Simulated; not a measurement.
Program: an electronic-structure code.

Input:

```yaml
crystal:
  lattice:
    - [0.0, 3.822, 3.822]
    - [3.822, 0.0, 3.822]
    - [3.822, 3.822, 0.0]
  atoms:
    - { symbol: Mg, position: [-0.00832192, 0.00653221, 0.00534034] }
    - { symbol: O, position: [0.25991229, 0.25698239, 0.21967185] }
    - { symbol: Mg, position: [-0.01512412, 0.01259379, 0.50320751] }
    - { symbol: O, position: [0.26298901, 0.25964524, 0.7407888] }
    - { symbol: Mg, position: [-0.00433893, 0.48243224, 0.00616166] }
    - { symbol: O, position: [0.23424028, 0.75548811, 0.24539783] }
    - { symbol: Mg, position: [0.02227514, 0.48035178, 0.49517636] }
    - { symbol: O, position: [0.23360776, 0.79874129, 0.74594331] }
    - { symbol: Mg, position: [0.51973749, -0.01356185, 0.00042981] }
    - { symbol: O, position: [0.72478328, 0.24698783, 0.27033372] }
    - { symbol: Mg, position: [0.51441461, -0.02419037, 0.50557098] }
    - { symbol: O, position: [0.76043916, 0.26876715, 0.74987548] }
    - { symbol: Mg, position: [0.4832304, 0.51855703, -0.00538051] }
    - { symbol: O, position: [0.74946613, 0.71785814, 0.26873065] }
    - { symbol: Mg, position: [0.49336546, 0.50372699, 0.49934258] }
    - { symbol: O, position: [0.76660455, 0.74651004, 0.74429661] }
basis:
  ecutwfc: 420.0
kpoints:
  mp_grid: { grid: [2, 2, 2] }
hamiltonian:
  xc: lda
scf:
  occupations: { method: fermi_dirac, width: 0.05 }
  lower_state_search: "off"
  max_iter: 73
md:
  timestep: 1
  n_steps: 25
  ensemble: nvt
  temperature: 1950.0
  initial_velocities: maxwell_boltzmann
  seed: 396980
```

Launched with:

```bash
$ dft run input.yaml --threads 1 --pin off --max-ram 3072MiB --backend cpu --events-out ev --progress --plain --runs-dir out
```

Q: What does the program answer?

A: The program refused the input.

```
Error: YAML parse error: error: line 36 column 13: unknown variant `nvt`, expected one of nve, nve_milne, nvt_langevin, nvt_nose_hoover, npt_langevin
  --> <input>:36:13
   |
34 |   timestep: 1
35 |   n_steps: 25
36 |   ensemble: nvt
   |             ^ unknown variant `nvt`, expected one of nve, nve_milne, nvt_langevin, nvt_nose_hoover, npt_langevin
37 |   temperature: 1950.0
38 |   initial_velocities: maxwell_boltzmann
```

The LDA dynamics run behind this (16 atoms in its input) lasted 0.03 s of wall time on one thread of Arm Neoverse N1. The host was shared, so the time is rough. The program was a development build.
